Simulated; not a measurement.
# Cl₂H₂NNbO: single points with varied inputs, part 2 of 2

Gaussian basis; the settings change from run to run. The steps go on from the part before.

## 6. PBE0-DH/def2-SVP

Options: coordinates scaled by 1.05, a point charge of 0.50 e beside it.

in.yaml

```yaml
crystal:
  periodic: [false, false, false]
  atoms:
    - {symbol: N, position_ang: [-0.653503, 0.511092, 0.968500]}
    - {symbol: Nb, position_ang: [0.454339, -0.357521, -0.503011]}
    - {symbol: O, position_ang: [1.678135, -1.273165, 0.379844]}
    - {symbol: Cl, position_ang: [-0.932703, -1.837289, -1.816466]}
    - {symbol: Cl, position_ang: [1.487813, 1.344251, -1.872181]}
    - {symbol: H, position_ang: [-1.488145, 1.142955, 0.786611]}
    - {symbol: H, position_ang: [-0.481468, 0.398382, 2.008718]}
basis:
  gaussian: {orbitals: def2-SVP, point_charges: [{charge: 0.50, position_ang: [4.791, -0.158, -0.141]}]}
hamiltonian: {xc: {name: PBE0-DH}}
output: {forces: true}
```

Launch:

```console
$ dft run in.yaml --threads 4 --pin off --events-out ev --progress --plain --max-ram 10444MiB
```

What it wrote:

```text
Functional definition: PBE0-DH
  name "PBE0-DH"
  cite "Brémond & Adamo, J. Chem. Phys. 135, 024106 (2011) doi:10.1063/1.3604569"
  cite "Perdew, Burke & Ernzerhof, Phys. Rev. Lett. 77, 3865 (1996) doi:10.1103/PhysRevLett.77.3865"
  parameter a = 1/2
  parameter c = 1/8
  exchange = (1 - a)*pbe_x + a*exact_x
  correlation = (1 - c)*pbe_c + c*(mp2_os + mp2_ss)
1016 factors; integrals over basis functions are off by at most 1.3e-3 eV
mean field evaluation 1: about -30127.8708 eV, gradient 7.7e1 eV
mean field evaluation 2: about -30128.0672 eV, gradient 7.7e1 eV
mean field evaluation 4: about -30140.2559 eV, gradient 1.9e1 eV
mean field evaluation 8: about -30141.0145 eV, gradient 1.4e0 eV
mean field evaluation 16: about -30141.0441 eV, gradient 1.5e-3 eV
mean field -30141.04411463 eV, -1107.6629408790 hartree, gradient 5.7e-6 eV, S^2 0.000000; 0 other end points of the search recorded, 0 dependent functions left out
12 core orbitals not correlated: weight in the atoms' cores, before any rotation towards them, 1.000 or more for the frozen orbitals, at most 0.000 for the correlated occupied ones
reference -30141.04415155 eV, -1107.6629422358 hartree; 20, 20 occupied and 73, 73 virtual orbitals, 1016 factors
second order -35.02742942 eV of doubles, -0.00000000 eV of singles
the calculation of the forces begins
Total energy: -30145.42258022 eV, -1107.8238465219 hartree
Atom 0 at    -0.653503     0.511092     0.968500 Å, force     0.430955    -0.242232    -0.480723 eV/Å
Atom 1 at     0.454339    -0.357521    -0.503011 Å, force     0.642713    -1.012640     2.101291 eV/Å
Atom 2 at     1.678135    -1.273165     0.379844 Å, force    -2.579962     2.226601    -2.054299 eV/Å
Atom 3 at    -0.932703    -1.837289    -1.816466 Å, force     1.060267     1.116877     0.975737 eV/Å
Atom 4 at     1.487813     1.344251    -1.872181 Å, force    -0.557723    -1.136067     0.936378 eV/Å
Atom 5 at    -1.488145     1.142955     0.786611 Å, force     1.420514    -1.102552     0.313869 eV/Å
Atom 6 at    -0.481468     0.398382     2.008718 Å, force    -0.325164     0.185166    -1.793978 eV/Å
Dipole moment:    -0.723144     0.403433     0.471749 e Å
```

It took 3.1 s on 4 threads of INTEL XEON PLATINUM 8581C at 2.10GHz, shared host; peak memory 0.28 GiB.

Largest force 3.979 eV/Å, dipole 4.58 D.

## 7. B97/x2c-TZVPPall

This run has atoms shaken by 0.08 Å.

in.yaml

```yaml
crystal:
  periodic: [false, false, false]
  atoms:
    - {symbol: N, position_ang: [-0.561692, 0.476632, 0.891254]}
    - {symbol: Nb, position_ang: [0.518615, -0.297928, -0.593935]}
    - {symbol: O, position_ang: [1.571874, -1.270349, 0.303205]}
    - {symbol: Cl, position_ang: [-0.824208, -1.777682, -1.804714]}
    - {symbol: Cl, position_ang: [1.479718, 1.254553, -1.665188]}
    - {symbol: H, position_ang: [-1.505276, 1.220033, 0.789576]}
    - {symbol: H, position_ang: [-0.429870, 0.297184, 1.850025]}
basis:
  gaussian: {orbitals: x2c-TZVPPall}
hamiltonian: {xc: {name: B97}}
output: {forces: true}
```

Same command.

What it wrote:

```text
Functional definition: B97
  name "B97"
  cite "Becke, J. Chem. Phys. 107, 8554 (1997) doi:10.1063/1.475007"
  parameter cx = 0.1943
  parameter cx0 = 0.8094
  parameter cx1 = 0.5073
  parameter cx2 = 0.7481
  parameter css0 = 0.1737
  parameter css1 = 2.3487
  parameter css2 = -2.4868
  parameter cos0 = 0.9454
  parameter cos1 = 0.7471
  parameter cos2 = -4.5961
  exchange = spin_sum(e_x_unif_s*poly(b97_u_x, cx0, cx1, cx2)) + cx*exact_x
  correlation = spin_sum(e_c_pw_same_spin*poly(b97_u_same, css0, css1, css2))
      + integral(e_c_pw_opposite_spin*poly(b97_u_opposite, cos0, cos1, cos2))
1643 factors; their error is unknown
mean field evaluation 1: about -132613.4929 eV, gradient 9.3e1 eV
mean field evaluation 2: about -132404.8798 eV, gradient 3.1e2 eV
mean field evaluation 4: about -132626.4063 eV, gradient 3.7e1 eV
mean field evaluation 8: about -132629.0258 eV, gradient 6.5e-1 eV
mean field evaluation 16: about -132629.2890 eV, gradient 1.3e-3 eV
mean field -132629.28896745 eV, -4874.0364701928 hartree, gradient 2.2e-5 eV, S^2 0.000000; 0 other end points of the search recorded, 0 dependent functions left out
the calculation of the forces begins
reference -132629.28901157 eV, -4874.0364718143 hartree; 46, 46 occupied and 207, 207 virtual orbitals, 1643 factors
Total energy: -132629.28901157 eV, -4874.0364718143 hartree
Relativity: scalar
Atom 0 at    -0.561692     0.476632     0.891254 Å, force    -3.499552     2.962823    -2.332777 eV/Å
Atom 1 at     0.518615    -0.297928    -0.593935 Å, force    -3.122602    -3.642561     3.586119 eV/Å
Atom 2 at     1.571874    -1.270349     0.303205 Å, force     0.341225     0.313918    -0.250416 eV/Å
Atom 3 at    -0.824208    -1.777682    -1.804714 Å, force     0.069882     0.238909    -0.151803 eV/Å
Atom 4 at     1.479718     1.254553    -1.665188 Å, force     2.241691     3.335257    -2.442974 eV/Å
Atom 5 at    -1.505276     1.220033     0.789576 Å, force     3.792675    -2.918866     0.279709 eV/Å
Atom 6 at    -0.429870     0.297184     1.850025 Å, force     0.176681    -0.289479     1.312143 eV/Å
Dipole moment:    -0.312281     0.580139     0.210487 e Å
```

It took 8.5 s on 4 threads of INTEL XEON PLATINUM 8581C at 2.10GHz, shared host; peak memory 1.1 GiB.

Largest force 5.990 eV/Å, dipole 3.32 D.

## 8. wB97M-V/def2-TZVP

in.yaml

```yaml
crystal:
  periodic: [false, false, false]
  atoms:
    - {symbol: N, position_ang: [-0.622384, 0.486755, 0.922381]}
    - {symbol: Nb, position_ang: [0.432704, -0.340496, -0.479058]}
    - {symbol: O, position_ang: [1.598223, -1.212538, 0.361756]}
    - {symbol: Cl, position_ang: [-0.888288, -1.749799, -1.729967]}
    - {symbol: Cl, position_ang: [1.416965, 1.280239, -1.783029]}
    - {symbol: H, position_ang: [-1.417281, 1.088528, 0.749154]}
    - {symbol: H, position_ang: [-0.458541, 0.379411, 1.913064]}
basis:
  gaussian: {orbitals: def2-TZVP}
hamiltonian: {xc: {name: wB97M-V}}
```

Launched as before.

What it wrote:

```text
Functional definition: wB97M-V
  name "wB97M-V"
  cite "Mardirossian & Head-Gordon, J. Chem. Phys. 144, 214110 (2016) doi:10.1063/1.4952647"
  cite "Becke, J. Chem. Phys. 107, 8554 (1997) doi:10.1063/1.475007"
  cite "Vydrov & Van Voorhis, J. Chem. Phys. 133, 244103 (2010) doi:10.1063/1.3521275"
  # Of w^i u^j: cxij and so on, Table III.
  parameter omega = 0.3/bohr
  parameter cx = 0.15
  parameter cx01 = 1.007
  parameter cx10 = 0.259
  parameter css00 = 0.443
  parameter css04 = -1.437
  parameter css10 = -4.535
  parameter css20 = -3.390
  parameter css43 = 4.278
  parameter cos00 = 1.000
  parameter cos10 = 1.358
  parameter cos20 = 2.924
  parameter cos21 = -8.812
  parameter cos60 = -1.390
  parameter cos61 = 9.142
  parameter b = 6.0
  parameter c = 0.01
  gx(w, u) = 1 - cx + cx01*u + cx10*w
  gss(w, u) = css00 + css04*u^4 + css10*w + css20*w^2 + css43*w^4*u^3
  gos(w, u) = cos00 + cos10*w + (cos20 + cos21*u)*w^2 + (cos60 + cos61*u)*w^6
  exchange = spin_sum(e_x_unif_sr(omega)*gx(b97_w, b97_u_x)) + cx*exact_x_sr(omega) + exact_x_lr(omega)
  correlation = spin_sum(e_c_pw_mod_same_spin*gss(b97_w, b97_u_same))
      + integral(e_c_pw_mod_opposite_spin*gos(b97_w_opposite, b97_u_opposite)) + vv10(b, c)
1262 factors; their error is unknown
268 factors; integrals over basis functions are off by at most 2.4e-5 eV
mean field evaluation 1: about -30156.3157 eV, gradient 8.5e1 eV
mean field evaluation 2: about -30083.5138 eV, gradient 2.2e2 eV
mean field evaluation 4: about -30169.3063 eV, gradient 1.4e1 eV
mean field evaluation 8: about -30169.6273 eV, gradient 5.9e-2 eV
mean field evaluation 16: about -30169.6894 eV, gradient 7.7e-5 eV
mean field -30169.68939782 eV, -1108.7156356198 hartree, gradient 7.7e-5 eV, S^2 0.000000; 0 other end points of the search recorded, 0 dependent functions left out
reference -30169.68947257 eV, -1108.7156383671 hartree; 32, 32 occupied and 156, 156 virtual orbitals, 1262 factors
Total energy: -30169.68947257 eV, -1108.7156383671 hartree
```

Run time: 4.3 s. Hardware: 4 threads of INTEL XEON PLATINUM 8581C at 2.10GHz, shared host; peak memory 0.6 GiB.

## 9. PBE0/ANO-RCC-VTZP

This run has D3(BJ) dispersion.

in.yaml: that of step 8 with these lines changed.

```diff
@@ -11,3 +11,3 @@
 basis:
-  gaussian: {orbitals: def2-TZVP}
-hamiltonian: {xc: {name: wB97M-V}}
+  gaussian: {orbitals: ANO-RCC-VTZP}
+hamiltonian: {xc: {name: PBE0}, dispersion: d3bj}
```

Same command.

What it wrote:

```text
Functional definition: PBE0
  name "PBE0"
  cite "Adamo & Barone, J. Chem. Phys. 110, 6158 (1999) doi:10.1063/1.478522"
  cite "Perdew, Burke & Ernzerhof, Phys. Rev. Lett. 77, 3865 (1996) doi:10.1103/PhysRevLett.77.3865"
  parent pbe
  parameter a = 0.25
  parameter kappa = 0.804
  parameter beta = 0.06672455060314922
  exchange = (1 - a)*pbe_x(kappa = kappa, mu = beta*pi^2/3) + a*exact_x
  correlation = pbe_c(beta = beta)
2014 factors; their error is unknown
mean field evaluation 1: about -132601.5274 eV, gradient 9.0e1 eV
mean field evaluation 2: about -132427.0481 eV, gradient 3.0e2 eV
mean field evaluation 4: about -132614.1146 eV, gradient 3.0e1 eV
mean field evaluation 8: about -132615.8223 eV, gradient 3.2e-1 eV
mean field evaluation 16: about -132616.0056 eV, gradient 1.4e-4 eV
mean field -132616.00557060 eV, -4873.5483143625 hartree, gradient 5.8e-5 eV, S^2 0.000000; 0 other end points of the search recorded, 0 dependent functions left out
reference -132616.00562317 eV, -4873.5483162945 hartree; 46, 46 occupied and 178, 178 virtual orbitals, 2014 factors
Total energy: -132616.20071451 eV, -4873.5554857689 hartree
Relativity: scalar
```

It took 4.9 s on 4 threads of INTEL XEON PLATINUM 8581C at 2.10GHz, shared host; peak memory 0.9 GiB.

## 10. BHLYP/def2-mTZVPP

Set apart from the defaults: atoms shaken by 0.03 Å, D4 dispersion, high accuracy.

in.yaml

```yaml
crystal:
  periodic: [false, false, false]
  atoms:
    - {symbol: N, position_ang: [-0.607679, 0.512102, 0.919247]}
    - {symbol: Nb, position_ang: [0.411573, -0.298031, -0.507226]}
    - {symbol: O, position_ang: [1.608204, -1.211601, 0.281982]}
    - {symbol: Cl, position_ang: [-0.909252, -1.769594, -1.750889]}
    - {symbol: Cl, position_ang: [1.416397, 1.304646, -1.833810]}
    - {symbol: H, position_ang: [-1.428653, 1.103719, 0.733605]}
    - {symbol: H, position_ang: [-0.480655, 0.428119, 1.931965]}
basis:
  gaussian: {orbitals: def2-mTZVPP}
hamiltonian: {xc: {name: BHLYP}, dispersion: d4}
accuracy: high
```

The command is unchanged.

What it wrote:

```text
Functional definition: BHLYP
  name "BHLYP"
  cite "Becke, J. Chem. Phys. 98, 1372 (1993) doi:10.1063/1.464304"
  cite "Becke, Phys. Rev. A 38, 3098 (1988) doi:10.1103/PhysRevA.38.3098"
  cite "Lee, Yang & Parr, Phys. Rev. B 37, 785 (1988) doi:10.1103/PhysRevB.37.785"
  parameter a = 0.5
  exchange = (1 - a)*b88_x + a*exact_x
  correlation = lyp_c
2760 factors; integrals over basis functions are off by at most 4.1e-9 eV
mean field evaluation 1: about -30155.5568 eV, gradient 8.3e1 eV
mean field evaluation 2: about -30042.6529 eV, gradient 2.5e2 eV
mean field evaluation 4: about -30167.8077 eV, gradient 1.7e1 eV
mean field evaluation 8: about -30168.3835 eV, gradient 1.1e0 eV
mean field evaluation 16: about -30168.3861 eV, gradient 2.1e-4 eV
mean field -30168.38612035 eV, -1108.6677410563 hartree, gradient 3.3e-8 eV, S^2 0.000000; 0 other end points of the search recorded, 0 dependent functions left out
reference -30168.38615320 eV, -1108.6677422634 hartree; 32, 32 occupied and 113, 113 virtual orbitals, 2760 factors
Total energy: -30168.69799003 eV, -1108.6792020558 hartree
```

Run time: 4.2 s. Hardware: 4 threads of INTEL XEON PLATINUM 8581C at 2.10GHz, shared host; peak memory 0.73 GiB.

## 11. The runs in one table

| level | charge | multiplicity | geometry | functions | energy (eV) | time |
| --- | --- | --- | --- | --- | --- | --- |
| CAM-B3LYP/STO-3G | 0 | 1 | relaxed | 57 | -129469.647 | 1.4 s |
| B97/def2-TZVPD | 0 | 1 | relaxed | 227 | -30170.177 | 9 s |
| wB97M-V/def2-mTZVPP | 0 | 3 | relaxed | 145 | -30164.305 | 93 s |
| r2SCAN0/def2-mTZVP | 0 | 1 | shaken | 126 | -30167.355 | 1.7 s |
| PBE0-DH/def2-SVP | 0 | 1 | scaled, point charge | 105 | -30145.423 | 3.1 s |
| B97/x2c-TZVPPall | 0 | 1 | shaken | 253 | -132629.289 | 8.5 s |
| wB97M-V/def2-TZVP | 0 | 1 | relaxed | 188 | -30169.689 | 4.3 s |
| PBE0/ANO-RCC-VTZP | 0 | 1 | relaxed | 224 | -132616.201 | 4.9 s |
| BHLYP/def2-mTZVPP | 0 | 1 | shaken | 145 | -30168.698 | 4.2 s |

## 12. Results

The summary covers parts 1 to 2.

| quantity | value |
| --- | --- |
| runs | 9 |
| quickest | CAM-B3LYP/STO-3G, 1.4 s |
| slowest | wB97M-V/def2-mTZVPP, 93 s |
| spread of total energies, same state and geometry | 102446.5 eV |
| dipole, same state and geometry | 3.44 to 3.98 D |

Run time spans a factor of 66, from CAM-B3LYP/STO-3G to wB97M-V/def2-mTZVPP. The jobs differ in tasks and options as well as level. Total energies at one charge and spin differ by 102447 eV between levels, so only differences within one level mean anything. Some of these runs are scalar-relativistic and others not, which shifts the totals of all-electron atoms past neon by eV; core potentials, where a basis has them, take the core out of the total altogether. At the PBE0-D4/def2-TZVP geometry and in the same state, runs without warnings or point charges leave forces up to 3.11 eV/Å (CAM-B3LYP/STO-3G), against 6.0 eV/Å where the atoms were moved.

Hardware used for the timed runs behind this: 4 threads of Intel Xeon Platinum 8581C. The machines were shared, and the program was a development build.
